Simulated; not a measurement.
# SnSeS: what changed settings do, part 2 of 2

Aim: change settings of a sound input for SnSeS at random, sound and unsound, see how each run ends, and step back from each failure until it runs.

DFT PBE, scalar-relativistic, plane waves, PAW for the reference; the trials change it, as their inputs show. The steps go on from the part before.

These settings were drawn at random to show what each does; none of the numbers is a converged property of the crystal.

The input of step 2, to which the differences refer:

```yaml
crystal:
  lattice:
    - [3.76020271, 0.0, 0.0]
    - [-1.880101355, 3.2564310702, 0.0]
    - [0.0, 0.0, 6.36402501]
  atoms:
    - { symbol: Sn, position: [0.33333333, 0.66666667, 0.00764606] }
    - { symbol: Se, position: [0.0, 0.0, 0.7577104] }
    - { symbol: S, position: [0.66666667, 0.33333333, 0.23464454] }
basis:
  ecutwfc: 420
kpoints:
  mp_grid: { grid: [6, 6, 2] }
hamiltonian:
  xc: pbe
scf:
  occupations: { method: gaussian, width: 0.1 }
output:
  forces: true
  stress: true
  eigenvalues: true
```

**8. Trial 5**

input.yaml reads:

```yaml
crystal:
  lattice:
    - [3.76020271, 0.0, 0.0]
    - [-1.880101355, 3.2564310702, 0.0]
    - [0.0, 0.0, 6.36402501]
  atoms:
    - { symbol: Sn, position: [0.3333333333, 0.6666666667, 0.00764606] }
    - { symbol: Se, position: [0.0, 0.0, 0.7577104] }
    - { symbol: S, position: [0.6666666667, 0.3333333333, 0.23464454] }
basis:
  ecutwfc: 270
kpoints:
  mp_grid: { grid: [3, 3, 1] }
hamiltonian:
  xc: pw92
scf:
  occupations: { method: tetrahedron_uncorrected }
  max_iter: 30
  convergence: { dr2_threshold: "1e-8 eV" }
output:
  forces: true
  stress: true
  eigenvalues: true
md:
  timestep: -1.0
  n_steps: 4
  ensemble: nvt_nose_hoover
  temperature: 1200
  initial_velocities: maxwell_boltzmann
  seed: 2
```

Started as:

```console
> dft run input.yaml --threads 1 --pin off --max-ram 1331MiB --backend cpu --events-out ev --progress --plain --runs-dir out
```

The program printed:

```text
Error: invalid value for `md.timestep`: must be finite and > 0; got -1 fs
```

It took 0.14 s on 1 thread, shared host; peak memory 0.05 GiB.

The program refuses the input.

**9. Trial 5, with the task set back**

Changes to input.yaml since step 8:

```diff
@@ -23,8 +23 @@
   eigenvalues: true
-md:
-  timestep: -1.0
-  n_steps: 4
-  ensemble: nvt_nose_hoover
-  temperature: 1200
-  initial_velocities: maxwell_boltzmann
-  seed: 2
```

Started as:

```console
> dft run input.yaml --threads 1 --pin off --max-ram 1331MiB --backend cpu --events-out ev --progress --plain --runs-dir out
```

The program printed, cut to the lines that bear on the results:

```text
Warning: basis.ecutwfc = 270 eV is below the records' recommended 420 eV, and the density's cutoff is lower with it unless basis.ecutrho_ratio is high enough to keep the records' density cutoff: compare with a run at a higher cutoff
Warning: output.stress: scf.convergence.dr2_threshold = 1e-8 eV is looser than the 3e-10 eV advised for a printed stress (1e-10 eV for each atom of the cell: 3). What an SCF threshold leaves in a stress goes as its square root, and in the free energy as the threshold itself, and one [...]
Warning: RAYON_NUM_THREADS=1 ignored (pool sized by the plan → 1); use --threads N
band count auto-derived: 24 (N_el = 36.0; filled up to band 18; 22 by the electrons, moments and atoms)
[...]
SCF iter   8: F=-12132.565001 eV  HF=-12132.565001 eV  |F-HF|=7.02e-10  |Δ(HF+E_count)|=  2.47e-10  Δρ=2.39e-6  dr2=5.11e-9  ethr=2.78e-11  ⟨swp⟩=6.7  Hψ=310  notcnv=0
[...]
SCF converged after 8 iterations
Free energy (F): -12132.565001 eV
[...]
E sigma→0 (E₀):  -12132.565001 eV
Fermi energy:    6.179407 eV
[...]
--- Forces (eV/Å), atoms counted from 1 ---
  atom   1  Sn     0.00000000    -0.00000000    -0.07085060
  atom   2  Se     0.00000000    -0.00000000     0.06713636
  atom   3  S      0.00000000     0.00000000     0.00385082
[...]
--- Stress (GPa, compression-positive) ---
       -0.074724       0.000000       0.000000
        0.000000      -0.074724       0.000000
        0.000000       0.000000      -3.663010
  P = ⅓ Tr σ = -1.2708 GPa (-12.708 kbar)
--- Band table (eV) ---
[... band rows left out ...]
[...]
```

It took 4.5 s on 1 thread of an x86-64 CPU, shared host; peak memory 0.3 GiB.

The run converges in 8 SCF iterations on 3 irreducible k-points: pressure -1.27 GPa, largest force 0.071 eV/Å, gap between the k-points 1.13 eV. It warns that the cutoff lies under the recommended one; that the typed SCF threshold is loose for the stress.

**10. Trial 6**

input.yaml reads:

```yaml
crystal:
  lattice:
    - [3.76020271, 0.0, 0.0]
    - [-1.880101355, 3.2564310702, 0.0]
    - [0.0, 0.0, 6.36402501]
  atoms:
    - { symbol: Sn, position: [0.3333333333, 0.6666666667, 0.00764606] }
    - { symbol: Se, position: [0.0, 0.0, 0.7577104] }
    - { symbol: S, position: [0.6666666667, 0.3333333333, 0.23464454] }
basis:
  ecutwfc: 400
kpoints:
  mp_grid: { grid: [3, 3, 1] }
hamiltonian:
  xc: pbe
  hubbard: { sites: [{ species: Se, l: p, u_eff: 1.5 }] }
scf:
  occupations: { method: gaussian, width: 0.1 }
output:
  forces: true
  stress: true
  eigenvalues: true
```

Started as:

```console
> dft run input.yaml --threads 1 --pin off --max-ram 1331MiB --backend cpu --events-out ev --progress --plain --runs-dir out
```

The program printed, cut to the lines that bear on the results:

```text
Warning: basis.ecutwfc = 400 eV is below the records' recommended 420 eV, and the density's cutoff is lower with it unless basis.ecutrho_ratio is high enough to keep the records' density cutoff: compare with a run at a higher cutoff
Warning: RAYON_NUM_THREADS=1 ignored (pool sized by the plan → 1); use --threads N
Sn: projections on atomic orbitals take those of the free atom [Kr] 4d10 5s2 5p2, of charge +0.00 (hamiltonian.pseudopotentials.projection_atoms); the dataset's partial waves leave at most 5.0e-6 of an orbital's norm unspanned inside its sphere
[...]
SCF converged after 8 iterations
Free energy (F): -12395.173682 eV
[...]
E sigma→0 (E₀):  -12395.173682 eV
Fermi energy:    6.971244 eV
[...]
--- Forces (eV/Å), atoms counted from 1 ---
  atom   1  Sn     0.00000000    -0.00000000     0.00428591
  atom   2  Se     0.00000000    -0.00000000    -0.16386913
  atom   3  S      0.00000000     0.00000000     0.15958852
[...]
--- Stress (GPa, compression-positive) ---
        3.854839       0.000000       0.000000
        0.000000       3.854839       0.000000
        0.000000       0.000000      -0.271020
  P = ⅓ Tr σ = 2.4796 GPa (24.796 kbar)
--- Band table (eV) ---
[... band rows left out ...]
[...]
Occupation matrices written to <dir>
```

It took 9.7 s on 1 thread of an x86-64 CPU, shared host; peak memory 0.33 GiB.

The run converges in 8 SCF iterations on 3 irreducible k-points: pressure 2.48 GPa, largest force 0.164 eV/Å, gap between the k-points 1.44 eV. It warns that the cutoff lies under the recommended one. Under a U the state reached may not be the lowest.

**11. Trial 7**

input.yaml reads:

```yaml
crystal:
  lattice:
    - [3.76020271, 0.0, 0.0]
    - [-1.880101355, 3.2564310702, 0.0]
    - [0.0, 0.0, 6.36402501]
  atoms:
    - { symbol: Sn, position: [0.3333333333, 0.6666666667, 0.00764606] }
    - { symbol: Se, position: [0.0, 0.0, 0.7577104] }
    - { symbol: S, position: [0.6666666667, 0.3333333333, 0.23464454] }
basis:
  ecutwfc: 420
  ecutrho_ratio: -4
kpoints:
  mp_grid: { grid: [6, 6, 2] }
hamiltonian:
  xc: pbe
  dispersion: d3bjatm
scf:
  occupations: { method: gaussian, width: 0.1 }
  max_iter: 100
output:
  forces: true
  stress: true
  eigenvalues: true
```

Started as:

```console
> dft run input.yaml --threads 1 --pin off --max-ram 1331MiB --backend cpu --events-out ev --progress --plain --runs-dir out
```

The program printed:

```text
Error: YAML parse error: error: line 12 column 18: invalid u32
  --> <input>:12:18
   |
10 | basis:
11 |   ecutwfc: 420
12 |   ecutrho_ratio: -4
   |                  ^ invalid u32
13 | kpoints:
14 |   mp_grid: { grid: [6, 6, 2] }
   |
```

Run time: 0.04 s. Hardware: 1 thread, shared host; peak memory 0.05 GiB.

The program refuses the input.

**12. Trial 7, with the density cutoff set back**

Changes to input.yaml since step 11:

```diff
@@ -11,3 +11,2 @@
   ecutwfc: 420
-  ecutrho_ratio: -4
 kpoints:
```

Started as:

```console
> dft run input.yaml --threads 1 --pin off --max-ram 1331MiB --backend cpu --events-out ev --progress --plain --runs-dir out
```

The program printed:

```text
Warning: RAYON_NUM_THREADS=1 ignored (pool sized by the plan → 1); use --threads N
Engine: dft, x86_64-unknown-linux-gnu
Pseudopotentials: kind: paw
Pseudopotential: Sn, paw, valence charge 14, recommended cutoff 420 eV (normal), Sn.paw
Pseudopotential: Se, paw, valence charge 16, recommended cutoff 420 eV (normal), Se.paw
Pseudopotential: S, paw, valence charge 6, recommended cutoff 420 eV (normal), S.paw
Functional definition: PBE
  parameter kappa = 0.804
  parameter beta = 0.06672455060314922
  exchange = pbe_x(kappa = kappa, mu = beta*pi^2/3)
  correlation = pbe_c(beta = beta)
Crystal: 3 atoms, lattice volume = 77.926 Å³
Basis set: ecut = 420 eV, 1533 PW (Γ), exchange–correlation on 54×54×90 points (8 copies of the dense FFT grid, shifted against one another)
Bands: 22, of which v1, the nominal top of the filled ones, is band 18 counted from 1 (17 counted from 0)
Symmetry: 6 space group operations
Space group: P3m1 (ITA 156), of the structure as read, at distance tolerance 4.3e-5 Å
k-points: 14 of 72 (time reversal used)
Non-local potential: Sn, projectors of the file, l = 0: 2, l = 1: 2, l = 2: 2, l = 3: 2
Non-local potential: Se, projectors of the file, l = 0: 2, l = 1: 2, l = 2: 3, l = 3: 1
Non-local potential: S, projectors of the file, l = 0: 2, l = 1: 2, l = 2: 2
PAW form: soft (Blöchl's): semilocal exchange-correlation on the pseudo side does not see the compensation charge
PAW one-centre angular grid: Sn, 590 points (default); XC on 64 Gauss nodes
PAW one-centre angular grid: Se, 590 points (default); XC on 64 Gauss nodes
PAW one-centre angular grid: S, 110 points (default); XC on 64 Gauss nodes
Initial density: superposition of atomic densities (neutral atoms: chi_scale 0, normalization atom), corrected by the library's trained network
Initial wavefunctions: pseudopotential atomic-orbital guess
Functional: x = pbe(κ = 0.804, μ = 0.2195149727645171), c = pbe(β = 0.06672455060314922)
SCF iter   1: F=—  HF=-12397.287340 eV  |F-HF|=—  |Δ(HF+E_count)|=         —  Δρ=1.60e-3  dr2=4.56e-3  ethr=1.77e-3  ⟨swp⟩=5.7  Hψ=1447  notcnv=0
preconditioner: auto → Resta (q_TF=auto, 2.399 Å⁻¹)  ε∞=2.9  [insulator: Δε(μ)=1.030 eV  Ē_g=15.745 eV  σ=0.100 eV  W_gap=1.00  n_scr=22 (ndim 8)  ℏωp=21.4 eV  f_vac=0.101  D(μ)=0.00/eV (n_scr^D=0)  ε∞_Penn≈2.9]
SCF iter   2: F=—  HF=-12397.285812 eV  |F-HF|=—  |Δ(HF+E_count)|=   1.53e-3  Δρ=6.84e-4  dr2=2.19e-4  ethr=1.27e-5  ⟨swp⟩=2.7  Hψ=629  notcnv=0
SCF iter   3: F=—  HF=-12397.285892 eV  |F-HF|=—  |Δ(HF+E_count)|=   7.97e-5  Δρ=3.75e-4  dr2=6.24e-5  ethr=6.09e-7  ⟨swp⟩=2.0  Hψ=560  notcnv=0
SCF iter   4: F=—  HF=-12397.285886 eV  |F-HF|=—  |Δ(HF+E_count)|=   5.94e-6  Δρ=1.01e-4  dr2=4.89e-6  ethr=1.73e-7  ⟨swp⟩=2.0  Hψ=398  notcnv=0
SCF iter   5: F=—  HF=-12397.285892 eV  |F-HF|=—  |Δ(HF+E_count)|=   5.77e-6  Δρ=1.82e-5  dr2=3.31e-7  ethr=1.36e-8  ⟨swp⟩=2.0  Hψ=419  notcnv=0
SCF iter   6: F=-12397.285892 eV  HF=-12397.285892 eV  |F-HF|=7.41e-8  |Δ(HF+E_count)|=   4.44e-7  Δρ=7.18e-6  dr2=5.66e-8  ethr=2.78e-10  ⟨swp⟩=5.9  Hψ=1328  notcnv=0
SCF 1 converged in 6 iterations: F = -12397.285892 eV  dr2 = 5.66e-8
SCF converged after 6 iterations
Free energy (F): -12397.285892 eV
Harris-Foulkes:  -12397.285892 eV  (|F-HF|=7.41e-8)
Internal energy: -12397.285892 eV  (E = F + TS)
E sigma→0 (E₀):  -12397.285892 eV
Fermi energy:    6.932642 eV
--- Per-component energies (eV) ---
  E_band       = -524.660220
  E_kinetic    = 412.409708
  E_local      = -4404.513966  (includes V_loc(G=0)·N_el)
  E_nonlocal   = -597.850336
  E_hartree    = 2247.424715
  E_xc         = -582.072787
  E_vxc        = -279.757469  (∫ρ·V_xc dr)
  E_paw        = -6653.427951  (= ΣΔE_a)
  E_vpaw       = -149.799853  (= ΣTr[D̂ρ^β])
  E_aug_tail   = -0.000601  (compensation charges beyond the density's cutoff)
  E_ewald      = -2818.342898
  E_disp       = -0.911776  (pairwise vdW)
  E_smearing   = -0.000000  (= −TS)
  E_closure    = -0.000000  (closes the sum)
  Σ components = -12397.285892   (vs F -12397.285892, Δ=0.00e0)
--- Forces (eV/Å), atoms counted from 1 ---
  atom   1  Sn     0.00000000    -0.00000000     0.02958547
  atom   2  Se     0.00000000    -0.00000000    -0.26382757
  atom   3  S     -0.00000000     0.00000000     0.23428270
  max |Σ_I F_I| component: 4.06e-5 eV/Å
--- Stress (GPa, compression-positive) ---
        0.079974       0.000000       0.000000
        0.000000       0.079974       0.000000
        0.000000       0.000000       0.222774
  P = ⅓ Tr σ = 0.1276 GPa (1.276 kbar)
--- Band table (eV; the first three rows and the last of 14) ---
  k-point 0: bands = ["-40.1040", "-40.1040", "-40.0823", "-40.0823", "-40.0735", "-14.6822", "-14.6822", "-14.6482", "-14.6295", "-14.6295", "-7.2392", "-5.5385", "0.7665", "5.5013", "5.5013", "6.1192", "6.3926", "6.3926", "7.7953", "9.7481", "11.3441", "11.3441"]
  k-point 1: bands = ["-40.1040", "-40.1040", "-40.0823", "-40.0823", "-40.0735", "-14.6822", "-14.6822", "-14.6481", "-14.6295", "-14.6295", "-7.1449", "-5.7327", "1.3876", "4.6779", "5.4869", "5.4869", "6.4369", "6.4369", "8.7967", "9.7712", "11.1936", "11.1936"]
  k-point 2: bands = ["-40.1040", "-40.1038", "-40.0824", "-40.0823", "-40.0734", "-14.6957", "-14.6715", "-14.6411", "-14.6346", "-14.6277", "-6.9592", "-5.3574", "0.7458", "3.9197", "4.9532", "5.0784", "6.1378", "6.3976", "8.7932", "10.4402", "11.5271", "11.8482"]
  k-point 13: bands = ["-40.1036", "-40.1036", "-40.0825", "-40.0824", "-40.0731", "-14.7019", "-14.7001", "-14.6282", "-14.6274", "-14.6107", "-5.1142", "-5.0667", "-0.7312", "2.4113", "2.6187", "2.9773", "5.8193", "5.9801", "8.8917", "11.4626", "11.5289", "13.0395"]
```

Wall time 13 s (1 thread of an x86-64 CPU, shared host); peak memory 0.36 GiB.

The run converges in 6 SCF iterations on 14 irreducible k-points: pressure 0.13 GPa, largest force 0.264 eV/Å, gap between the k-points 1.00 eV.

**13. The trials side by side**

What follows sums up all 2 parts.

| trial | keys drawn | first outcome | set back | last run, energy against the reference (per atom) | its CPU time |
| --- | --- | --- | --- | --- | --- |
| 1 | the SCF limits, the k-points, the spin settings | converged | none | 26.9 meV | 4.2 s |
| 2 | the SCF limits, the occupations | refused | the SCF limits | -0.12 meV | 4.8 s |
| 3 | the k-points, the spin settings | converged | none | -39.7 meV | 4.7 s |
| 4 | the occupations | converged | none | 0.00 meV | 4.7 s |
| 5 | the wavefunction cutoff, the SCF limits, the k-points, the occupations, the task, the functional | refused | the task | n/a | 2 s |
| 6 | the Hubbard term, the wavefunction cutoff, the k-points | converged | none | n/a | 5.2 s |
| 7 | the dispersion correction, the density cutoff | refused | the density cutoff | n/a | 5 s |

Of the 7 drawn inputs in this table 4 converged at once. Energies (at zero smearing) are compared only where functional, U, dispersion, potentials, charge, fields and number of atoms are the reference's. These settings were drawn at random to show what each does; none of the numbers is a converged property of the crystal.
